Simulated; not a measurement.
# CH₅ClNOTa: one molecule under many settings

How do the results and run time of CH₅ClNOTa respond when the settings are drawn wide?

Program: an electronic-structure code, Gaussian basis. Level of theory: the settings change from run to run. These are calculated values, not measurements.

## Step 1: The molecule

The structure was relaxed beforehand with PBE0-D4 in a triple-zeta def2 set. Ta takes a core potential in def2 sets; no spin-orbit term is included.

SMILES `[CH3][Ta](=[NH])([OH])[Cl]`, 10 atoms, charge 0, spin multiplicity 1.

Atoms are counted from 1 here; the program's logs count them from 0.

Bond lengths: C1–Ta2 2.151 Å, C1–H6 1.093 Å, C1–H7 1.095 Å, C1–H8 1.097 Å, Ta2–N3 1.759 Å, Ta2–O4 1.905 Å, Ta2–Cl5 2.319 Å, N3–H9 1.006 Å, O4–H10 0.958 Å. Angles: Ta2–C1–H6 112.1°, Ta2–C1–H7 109.3°, Ta2–C1–H8 110.7°, H6–C1–H7 107.5°, H6–C1–H8 108.7°, H7–C1–H8 108.4°, C1–Ta2–N3 103.2°, C1–Ta2–O4 106.6°, C1–Ta2–Cl5 108.0°, N3–Ta2–O4 108.4°, N3–Ta2–Cl5 112.7°, O4–Ta2–Cl5 116.8°, Ta2–N3–H9 174.6°, Ta2–O4–H10 130.7°.

## Step 2: HSE06/def2-TZVPP

Options: multiplicity 3, D3(BJ) with three-body dispersion.

in.yaml reads:

```yaml
crystal:
  periodic: [false, false, false]
  atoms:
    - {symbol: C, position_ang: [-1.348537, -0.278437, -0.536378]}
    - {symbol: Ta, position_ang: [0.532209, 0.383826, 0.271504]}
    - {symbol: N, position_ang: [0.681303, -0.546690, 1.756488]}
    - {symbol: O, position_ang: [1.881049, -0.196947, -0.941535]}
    - {symbol: Cl, position_ang: [0.383793, 2.666176, 0.657323]}
    - {symbol: H, position_ang: [-1.377567, -1.361892, -0.676564]}
    - {symbol: H, position_ang: [-2.153609, -0.013998, 0.157715]}
    - {symbol: H, position_ang: [-1.549005, 0.206236, -1.499400]}
    - {symbol: H, position_ang: [0.859343, -1.083110, 2.588625]}
    - {symbol: H, position_ang: [2.174122, 0.173638, -1.774878]}
basis:
  gaussian: {orbitals: def2-TZVPP}
magnetization: {spin_polarized: true, initial_magnetization: 2}
hamiltonian: {xc: {name: HSE06}, dispersion: d3bjatm}
output: {forces: true}
```

Started as:

```
> dft run in.yaml --threads 4 --pin off --events-out ev --progress --plain --max-ram 10444MiB
```

Output:

```text
Functional definition: HSE06
  name "HSE06"
  cite "Heyd, Scuseria & Ernzerhof, J. Chem. Phys. 118, 8207 (2003) doi:10.1063/1.1564060"
  cite "Krukau, Vydrov, Izmaylov & Scuseria, J. Chem. Phys. 125, 224106 (2006) doi:10.1063/1.2404663"
  cite "Heyd & Scuseria, J. Chem. Phys. 120, 7274 (2004) doi:10.1063/1.1668634"
  cite "Ernzerhof & Perdew, J. Chem. Phys. 109, 3313 (1998) doi:10.1063/1.476928"
  cite "Perdew, Burke & Ernzerhof, Phys. Rev. Lett. 77, 3865 (1996) doi:10.1103/PhysRevLett.77.3865"
  parent pbe
  parameter a = 0.25
  parameter omega = 0.11/bohr
  # The whole range is PBE's own exchange, as in plane waves. The composition of these papers is wPBEh.
  exchange = pbe_x - a*pbe_x_sr(omega) + a*exact_x_sr(omega)
  correlation = pbe_c
1514 factors; their error is unknown
118 factors; integrals over basis functions are off by at most 3.0e-7 eV
mean field evaluation 1: about -18696.6033 eV, gradient 7.6e1 eV
mean field evaluation 2: about -18536.5511 eV, gradient 1.8e2 eV
mean field evaluation 4: about -18709.2139 eV, gradient 5.3e1 eV
mean field evaluation 8: about -18722.5143 eV, gradient 2.4e0 eV
mean field evaluation 16: about -18722.5938 eV, gradient 7.8e-2 eV
mean field evaluation 32: about -18722.5966 eV, gradient 3.2e-5 eV
mean field -18722.59659003 eV, -688.0427340520 hartree, gradient 5.6e-6 eV, S^2 2.006347; 7 other end points of the search recorded, 0 dependent functions left out
the calculation of the forces begins
reference -18722.59663652 eV, -688.0427357602 hartree; 29, 27 occupied and 232, 234 virtual orbitals, 1514 factors
Total energy: -18722.77957702 eV, -688.0494586998 hartree
Atom 0 at    -1.348537    -0.278437    -0.536378 Å, force    -0.204553    -0.007294     0.180555 eV/Å
Atom 1 at     0.532209     0.383826     0.271504 Å, force     0.249604     3.052787    -6.163781 eV/Å
Atom 2 at     0.681303    -0.546690     1.756488 Å, force     0.224603    -3.690117     6.349374 eV/Å
Atom 3 at     1.881049    -0.196947    -0.941535 Å, force     0.052047     0.489598    -0.183186 eV/Å
Atom 4 at     0.383793     2.666176     0.657323 Å, force    -0.088765     0.491988     0.092707 eV/Å
Atom 5 at    -1.377567    -1.361892    -0.676564 Å, force    -0.056881    -0.108533    -0.131633 eV/Å
Atom 6 at    -2.153609    -0.013998     0.157715 Å, force    -0.137027     0.024193    -0.155813 eV/Å
Atom 7 at    -1.549005     0.206236    -1.499400 Å, force    -0.050986     0.011909     0.067277 eV/Å
Atom 8 at     0.859343    -1.083110     2.588625 Å, force    -0.002291    -0.093396     0.196388 eV/Å
Atom 9 at     2.174122     0.173638    -1.774878 Å, force     0.014248    -0.171135    -0.251889 eV/Å
Dipole moment:     0.275679    -0.471005     0.101048 e Å
```

Wall time 35 s (4 threads of Arm Neoverse V1, shared host); peak memory 1.4 GiB.

Largest force 7.347 eV/Å, dipole 2.67 D, ⟨S²⟩ 2.006.

## Step 3: MP2/def2-TZVP

This run has coordinates scaled by 0.92, the search for lower states set to off.

in.yaml reads:

```yaml
crystal:
  periodic: [false, false, false]
  atoms:
    - {symbol: C, position_ang: [-1.240654, -0.256162, -0.493468]}
    - {symbol: Ta, position_ang: [0.489632, 0.353120, 0.249784]}
    - {symbol: N, position_ang: [0.626799, -0.502955, 1.615969]}
    - {symbol: O, position_ang: [1.730565, -0.181191, -0.866212]}
    - {symbol: Cl, position_ang: [0.353090, 2.452882, 0.604737]}
    - {symbol: H, position_ang: [-1.267362, -1.252941, -0.622438]}
    - {symbol: H, position_ang: [-1.981321, -0.012878, 0.145098]}
    - {symbol: H, position_ang: [-1.425085, 0.189737, -1.379448]}
    - {symbol: H, position_ang: [0.790596, -0.996461, 2.381535]}
    - {symbol: H, position_ang: [2.000192, 0.159747, -1.632888]}
basis:
  gaussian: {orbitals: def2-TZVP}
hamiltonian: {xc: {name: HF}}
correlation: {method: mp2}
scf: {lower_state_search: off}
```

The command is unchanged.

Output:

```text
Functional definition: HF
  name "HF"
  cite "Fock, Z. Phys. 61, 126 (1930) doi:10.1007/BF01340294"
  parent pbe
  exchange = exact_x
  correlation = 0
these checks for a lower state are left out or cut short: stability, starts, cluster_reference, orbital_swaps, neighbouring_geometries, increment
1430 factors; integrals over basis functions are off by at most 1.2e-3 eV
mean field evaluation 1: about -18661.8916 eV, gradient 6.7e1 eV
mean field evaluation 2: about -18662.1442 eV, gradient 6.7e1 eV
mean field evaluation 4: about -18669.9070 eV, gradient 8.3e0 eV
mean field evaluation 8: about -18670.0857 eV, gradient 6.7e-1 eV
mean field -18670.08732172 eV, -686.1130540333 hartree, gradient 1.7e-6 eV, S^2 0.000000; 0 other end points of the search recorded, 0 dependent functions left out
8 core orbitals not correlated: weight in the atoms' cores, before any rotation towards them, 1.000 or more for the frozen orbitals, at most 0.000 for the correlated occupied ones
reference -18670.08732172 eV, -686.1130540333 hartree; 20, 20 occupied and 172, 172 virtual orbitals, 1430 factors
second order -31.69565335 eV of doubles, -0.00000000 eV of singles
Total energy: -18701.78297507 eV, -687.2778478100 hartree
Checks for a lower state left out: stability, starts, cluster_reference, orbital_swaps, neighbouring_geometries, increment
```

It took 1.8 s on 4 threads of Arm Neoverse V1, shared host; peak memory 0.46 GiB.

## Step 4: PBEsol/def2-mTZVP

Set apart from the defaults: D3(BJ) dispersion, relativity set to scalar.

in.yaml reads:

```yaml
crystal:
  periodic: [false, false, false]
  atoms:
    - {symbol: C, position_ang: [-1.348537, -0.278437, -0.536378]}
    - {symbol: Ta, position_ang: [0.532209, 0.383826, 0.271504]}
    - {symbol: N, position_ang: [0.681303, -0.546690, 1.756488]}
    - {symbol: O, position_ang: [1.881049, -0.196947, -0.941535]}
    - {symbol: Cl, position_ang: [0.383793, 2.666176, 0.657323]}
    - {symbol: H, position_ang: [-1.377567, -1.361892, -0.676564]}
    - {symbol: H, position_ang: [-2.153609, -0.013998, 0.157715]}
    - {symbol: H, position_ang: [-1.549005, 0.206236, -1.499400]}
    - {symbol: H, position_ang: [0.859343, -1.083110, 2.588625]}
    - {symbol: H, position_ang: [2.174122, 0.173638, -1.774878]}
basis:
  gaussian: {orbitals: def2-mTZVP}
hamiltonian: {xc: {name: PBEsol}, dispersion: d3bj, pseudopotentials: {relativity: scalar}}
output: {forces: true}
```

The command is unchanged.

Output:

```text
Functional definition: PBEsol
  name "PBEsol"
  cite "Perdew et al., Phys. Rev. Lett. 100, 136406 (2008) doi:10.1103/PhysRevLett.100.136406"
  cite "Perdew, Burke & Ernzerhof, Phys. Rev. Lett. 77, 3865 (1996) doi:10.1103/PhysRevLett.77.3865"
  parent pbesol
  exchange = pbesol_x
  correlation = pbesol_c
1260 factors; their error is unknown
mean field evaluation 1: about -18696.2296 eV, gradient 1.2e2 eV
mean field evaluation 2: about -18478.8519 eV, gradient 3.0e2 eV
mean field evaluation 4: about -18719.7027 eV, gradient 4.3e1 eV
mean field evaluation 8: about -18723.9515 eV, gradient 1.4e0 eV
mean field evaluation 16: about -18723.9147 eV, gradient 4.3e-3 eV
mean field -18723.91472272 eV, -688.0911745347 hartree, gradient 4.4e-5 eV, S^2 0.000000; 0 other end points of the search recorded, 0 dependent functions left out
the calculation of the forces begins
reference -18723.91476760 eV, -688.0911761840 hartree; 28, 28 occupied and 107, 107 virtual orbitals, 1260 factors
Total energy: -18724.02188343 eV, -688.0951126180 hartree
Relativity: scalar
Atom 0 at    -1.348537    -0.278437    -0.536378 Å, force     0.373324     0.110544     0.147539 eV/Å
Atom 1 at     0.532209     0.383826     0.271504 Å, force    -0.236794     0.536881    -0.661890 eV/Å
Atom 2 at     0.681303    -0.546690     1.756488 Å, force    -0.057107    -0.087480     0.049696 eV/Å
Atom 3 at     1.881049    -0.196947    -0.941535 Å, force    -0.004357    -0.620110     0.666891 eV/Å
Atom 4 at     0.383793     2.666176     0.657323 Å, force    -0.029382     0.152342     0.065845 eV/Å
Atom 5 at    -1.377567    -1.361892    -0.676564 Å, force    -0.044964    -0.324452    -0.038441 eV/Å
Atom 6 at    -2.153609    -0.013998     0.157715 Å, force    -0.253644     0.051367     0.199905 eV/Å
Atom 7 at    -1.549005     0.206236    -1.499400 Å, force    -0.061524     0.127171    -0.270337 eV/Å
Atom 8 at     0.859343    -1.083110     2.588625 Å, force     0.133819    -0.359139     0.554454 eV/Å
Atom 9 at     2.174122     0.173638    -1.774878 Å, force     0.180629     0.412876    -0.713661 eV/Å
Dipole moment:     0.061505    -0.137457    -0.323414 e Å
```

Run time: 1.9 s. Hardware: 4 threads of Arm Neoverse V1, shared host.

Largest force 0.911 eV/Å, dipole 1.71 D.

## Step 5: revPBE0/x2c-TZVPPall

This run has a grid of angular degree 23, relativity set to scalar.

Changes to in.yaml since step 4:

```diff
@@ -14,4 +14,4 @@
 basis:
-  gaussian: {orbitals: def2-mTZVP}
-hamiltonian: {xc: {name: PBEsol}, dispersion: d3bj, pseudopotentials: {relativity: scalar}}
+  gaussian: {orbitals: x2c-TZVPPall, final_grid: {core_spheres: 8, valence_spheres: 7, degree: 23}}
+hamiltonian: {xc: {name: revPBE0}, pseudopotentials: {relativity: scalar}}
 output: {forces: true}
```

Same command.

Output:

```text
Functional definition: revPBE0
  name "revPBE0"
  cite "Zhang & Yang, Phys. Rev. Lett. 80, 890 (1998) doi:10.1103/PhysRevLett.80.890"
  cite "Adamo & Barone, J. Chem. Phys. 110, 6158 (1999) doi:10.1063/1.478522"
  cite "Perdew, Burke & Ernzerhof, Phys. Rev. Lett. 77, 3865 (1996) doi:10.1103/PhysRevLett.77.3865"
  parameter a = 0.25
  parameter kappa = 1.245
  parameter beta = 0.06672455060314922
  exchange = (1 - a)*pbe_x(kappa = kappa, mu = beta*pi^2/3) + a*exact_x
  correlation = pbe_c(beta = beta)
2051 factors; their error is unknown
mean field evaluation 1: about -441896.7813 eV, gradient 1.1e2 eV
mean field evaluation 2: about -441770.6018 eV, gradient 2.7e2 eV
mean field evaluation 4: about -441916.0194 eV, gradient 2.2e1 eV
mean field evaluation 8: about -441916.8366 eV, gradient 2.4e-1 eV
mean field evaluation 16: about -441917.4074 eV, gradient 4.2e-3 eV
mean field -441917.40743662 eV, -16240.1651809185 hartree, gradient 2.8e-5 eV, S^2 0.000000; 0 other end points of the search recorded, 0 dependent functions left out
the calculation of the forces begins
reference -441917.40749338 eV, -16240.1651830043 hartree; 58, 58 occupied and 244, 244 virtual orbitals, 2051 factors
Total energy: -441917.40749338 eV, -16240.1651830043 hartree
Relativity: scalar
Atom 0 at    -1.348537    -0.278437    -0.536378 Å, force     0.064750     0.030651     0.023634 eV/Å
Atom 1 at     0.532209     0.383826     0.271504 Å, force     0.070246    -0.190891     0.171090 eV/Å
Atom 2 at     0.681303    -0.546690     1.756488 Å, force    -0.016436     0.170378    -0.281951 eV/Å
Atom 3 at     1.881049    -0.196947    -0.941535 Å, force    -0.073854     0.048450     0.054070 eV/Å
Atom 4 at     0.383793     2.666176     0.657323 Å, force     0.010213    -0.072298    -0.020699 eV/Å
Atom 5 at    -1.377567    -1.361892    -0.676564 Å, force     0.000961     0.005324    -0.000684 eV/Å
Atom 6 at    -2.153609    -0.013998     0.157715 Å, force     0.005564    -0.001146    -0.007524 eV/Å
Atom 7 at    -1.549005     0.206236    -1.499400 Å, force     0.000237    -0.005838     0.004832 eV/Å
Atom 8 at     0.859343    -1.083110     2.588625 Å, force    -0.002530     0.017726    -0.026684 eV/Å
Atom 9 at     2.174122     0.173638    -1.774878 Å, force    -0.059152    -0.002357     0.083917 eV/Å
Dipole moment:     0.038756    -0.079692    -0.351839 e Å
```

It took 14 s on 4 threads of Arm Neoverse V1, shared host; peak memory 1.5 GiB.

Largest force 0.330 eV/Å, dipole 1.74 D.

## Step 6: rPW86-PBE/def2-SVPD

Options: multiplicity 3, density fitting with def2-universal-jkfit, D4 dispersion.

Changes to in.yaml since step 5:

```diff
@@ -14,4 +14,4 @@
 basis:
-  gaussian: {orbitals: x2c-TZVPPall, final_grid: {core_spheres: 8, valence_spheres: 7, degree: 23}}
-hamiltonian: {xc: {name: revPBE0}, pseudopotentials: {relativity: scalar}}
-output: {forces: true}
+  gaussian: {orbitals: def2-SVPD, fitting: {mean_field: def2-universal-jkfit}}
+magnetization: {spin_polarized: true, initial_magnetization: 2}
+hamiltonian: {xc: {name: rPW86-PBE}, dispersion: d4}
```

Launched as before.

Output:

```text
Functional definition: rPW86-PBE
  name "rPW86-PBE"
  cite "Murray, Lee & Langreth, J. Chem. Theory Comput. 5, 2754 (2009) doi:10.1021/ct900365q"
  cite "Perdew, Burke & Ernzerhof, Phys. Rev. Lett. 77, 3865 (1996) doi:10.1103/PhysRevLett.77.3865"
  parent pbe
  exchange = rpw86_x
  correlation = pbe_c
674 factors; integrals over basis functions are off by at most 2.3e-1 eV
mean field evaluation 1: about -18713.6782 eV, gradient 8.4e1 eV
mean field evaluation 2: about -18386.0955 eV, gradient 2.3e2 eV
mean field evaluation 4: about -18723.6209 eV, gradient 7.2e1 eV
mean field evaluation 8: about -18745.7052 eV, gradient 1.0e1 eV
mean field evaluation 16: about -18746.1644 eV, gradient 4.9e0 eV
mean field evaluation 32: about -18746.3740 eV, gradient 3.7e-6 eV
mean field evaluation 64: about -18746.3212 eV, gradient 3.9e-1 eV
mean field evaluation 96: about -18744.8942 eV, gradient 3.6e0 eV
mean field evaluation 128: about -18746.3477 eV, gradient 5.4e-6 eV
mean field -18746.37399204 eV, -688.9165374588 hartree, gradient 3.7e-6 eV, S^2 2.003668; 10 other end points of the search recorded, 0 dependent functions left out
reference -18746.37413336 eV, -688.9165426522 hartree; 29, 27 occupied and 136, 138 virtual orbitals, 674 factors
Total energy: -18746.64097762 eV, -688.9263489977 hartree
```

Wall time 43 s (4 threads of Arm Neoverse V1, shared host); peak memory 0.52 GiB.

⟨S²⟩ 2.004.

## Step 7: PBE/ANO-RCC-VTZP

Set apart from the defaults: charge +1, multiplicity 2, restricted open-shell orbitals, a point charge of 1.00 e beside it, D3(BJ) dispersion, the search for lower states set to full.

Changes to in.yaml since step 6:

```diff
@@ -14,4 +14,7 @@
 basis:
-  gaussian: {orbitals: def2-SVPD, fitting: {mean_field: def2-universal-jkfit}}
-magnetization: {spin_polarized: true, initial_magnetization: 2}
-hamiltonian: {xc: {name: rPW86-PBE}, dispersion: d4}
+  gaussian: {orbitals: ANO-RCC-VTZP, point_charges: [{charge: 1.00, position_ang: [6.231, 0.853, -0.119]}]}
+total_charge: 1
+magnetization: {spin_polarized: false, initial_magnetization: 1}
+hamiltonian: {xc: {name: PBE}, dispersion: d3bj}
+scf: {lower_state_search: full}
+output: {forces: true}
```

Same command.

Output:

```text
Functional definition: PBE
  name "PBE"
  cite "Perdew, Burke & Ernzerhof, Phys. Rev. Lett. 77, 3865 (1996) doi:10.1103/PhysRevLett.77.3865"
  parent pbe
  parameter kappa = 0.804
  parameter beta = 0.06672455060314922
  exchange = pbe_x(kappa = kappa, mu = beta*pi^2/3)
  correlation = pbe_c(beta = beta)
2242 factors; their error is unknown
mean field evaluation 1: about -441846.9697 eV, gradient 1.6e2 eV
mean field evaluation 2: about -441438.0379 eV, gradient 4.3e2 eV
mean field evaluation 4: about -441858.3179 eV, gradient 1.3e2 eV
mean field evaluation 8: about -441893.0612 eV, gradient 2.4e1 eV
mean field evaluation 16: about -441894.3560 eV, gradient 3.8e0 eV
mean field evaluation 32: about -441894.3730 eV, gradient 1.2e-4 eV
mean field evaluation 64: about -441893.6710 eV, gradient 6.4e0 eV
mean field evaluation 96: about -441830.6184 eV, gradient 1.3e2 eV
mean field evaluation 128: about -441889.9086 eV, gradient 3.0e1 eV
mean field evaluation 160: about -441729.4525 eV, gradient 1.9e2 eV
mean field evaluation 192: about -441756.1628 eV, gradient 1.7e2 eV
mean field evaluation 224: about -441888.8481 eV, gradient 5.5e1 eV
mean field evaluation 256: about -441893.9748 eV, gradient 1.3e1 eV
mean field evaluation 288: about -441893.9047 eV, gradient 1.3e1 eV
mean field evaluation 320: about -441893.4950 eV, gradient 1.8e1 eV
mean field -441894.40610430 eV, -16239.3198975467 hartree, gradient 3.7e-6 eV, S^2 0.750000; 25 other end points of the search recorded, 0 dependent functions left out
the calculation of the forces begins
reference -441894.40617458 eV, -16239.3199001295 hartree; 58, 57 occupied and 240, 241 virtual orbitals, 2242 factors
Total energy: -441894.63097367 eV, -16239.3281613437 hartree
Relativity: scalar
Atom 0 at    -1.348537    -0.278437    -0.536378 Å, force    -0.093606     0.184072    -0.352122 eV/Å
Atom 1 at     0.532209     0.383826     0.271504 Å, force    -0.647469     2.063150    -2.893725 eV/Å
Atom 2 at     0.681303    -0.546690     1.756488 Å, force     0.452698    -0.903069     1.910770 eV/Å
Atom 3 at     1.881049    -0.196947    -0.941535 Å, force    -0.753241     0.031735     1.227919 eV/Å
Atom 4 at     0.383793     2.666176     0.657323 Å, force     0.072722    -1.076135    -0.084350 eV/Å
Atom 5 at    -1.377567    -1.361892    -0.676564 Å, force     0.357807    -0.401102     0.043843 eV/Å
Atom 6 at    -2.153609    -0.013998     0.157715 Å, force    -0.012818     0.253452     0.405346 eV/Å
Atom 7 at    -1.549005     0.206236    -1.499400 Å, force     0.117789     0.164766    -0.164997 eV/Å
Atom 8 at     0.859343    -1.083110     2.588625 Å, force     0.054055    -0.505321     0.634373 eV/Å
Atom 9 at     2.174122     0.173638    -1.774878 Å, force     0.137179     0.179783    -0.742876 eV/Å
Dipole moment:    -0.438482    -0.291757    -0.087521 e Å
```

Wall time 3 min (4 threads of Arm Neoverse V1, shared host); peak memory 2.4 GiB.

Largest force 3.612 eV/Å.

## Step 8: SVWN5/def2-mTZVP

This run has multiplicity 3, atoms shaken by 0.08 Å.

in.yaml reads:

```yaml
crystal:
  periodic: [false, false, false]
  atoms:
    - {symbol: C, position_ang: [-1.274614, -0.130625, -0.618509]}
    - {symbol: Ta, position_ang: [0.645105, 0.488592, 0.375623]}
    - {symbol: N, position_ang: [0.744229, -0.573517, 1.653368]}
    - {symbol: O, position_ang: [1.949064, -0.183135, -0.989122]}
    - {symbol: Cl, position_ang: [0.388133, 2.602012, 0.482599]}
    - {symbol: H, position_ang: [-1.453654, -1.309470, -0.712387]}
    - {symbol: H, position_ang: [-2.218260, -0.035964, 0.414576]}
    - {symbol: H, position_ang: [-1.571914, 0.186990, -1.450602]}
    - {symbol: H, position_ang: [0.778948, -0.989182, 2.660778]}
    - {symbol: H, position_ang: [2.204587, 0.172836, -1.802263]}
basis:
  gaussian: {orbitals: def2-mTZVP}
magnetization: {spin_polarized: true, initial_magnetization: 2}
hamiltonian: {xc: {name: SVWN5}}
```

The command is unchanged.

Output:

```text
Functional definition: SVWN5
  name "SVWN5"
  cite "Dirac, Proc. Camb. Phil. Soc. 26, 376 (1930) doi:10.1017/S0305004100016108"
  cite "Slater, Phys. Rev. 81, 385 (1951) doi:10.1103/PhysRev.81.385"
  cite "Vosko, Wilk & Nusair, Can. J. Phys. 58, 1200 (1980) doi:10.1139/p80-159"
  exchange = slater_x
  correlation = vwn5_c
1260 factors; their error is unknown
mean field evaluation 1: about -18609.8463 eV, gradient 9.2e1 eV
mean field evaluation 2: about -18255.9643 eV, gradient 2.4e2 eV
mean field evaluation 4: about -18571.9402 eV, gradient 1.3e2 eV
mean field evaluation 8: about -18646.0235 eV, gradient 1.8e1 eV
mean field evaluation 16: about -18648.0653 eV, gradient 2.2e0 eV
mean field evaluation 32: about -18645.8709 eV, gradient 1.1e1 eV
mean field evaluation 64: about -18647.9947 eV, gradient 3.0e0 eV
mean field evaluation 96: about -18647.6823 eV, gradient 1.2e0 eV
mean field -18648.06151674 eV, -685.3036206301 hartree, gradient 2.3e-5 eV, S^2 2.002046; 10 other end points of the search recorded, 0 dependent functions left out
reference -18648.06155816 eV, -685.3036221522 hartree; 29, 27 occupied and 106, 108 virtual orbitals, 1260 factors
Total energy: -18648.06155816 eV, -685.3036221522 hartree
```

Run time: 7.5 s. Hardware: 4 threads of Arm Neoverse V1, shared host; peak memory 0.38 GiB.

⟨S²⟩ 2.002.

(Continued in part 2 of 2.)
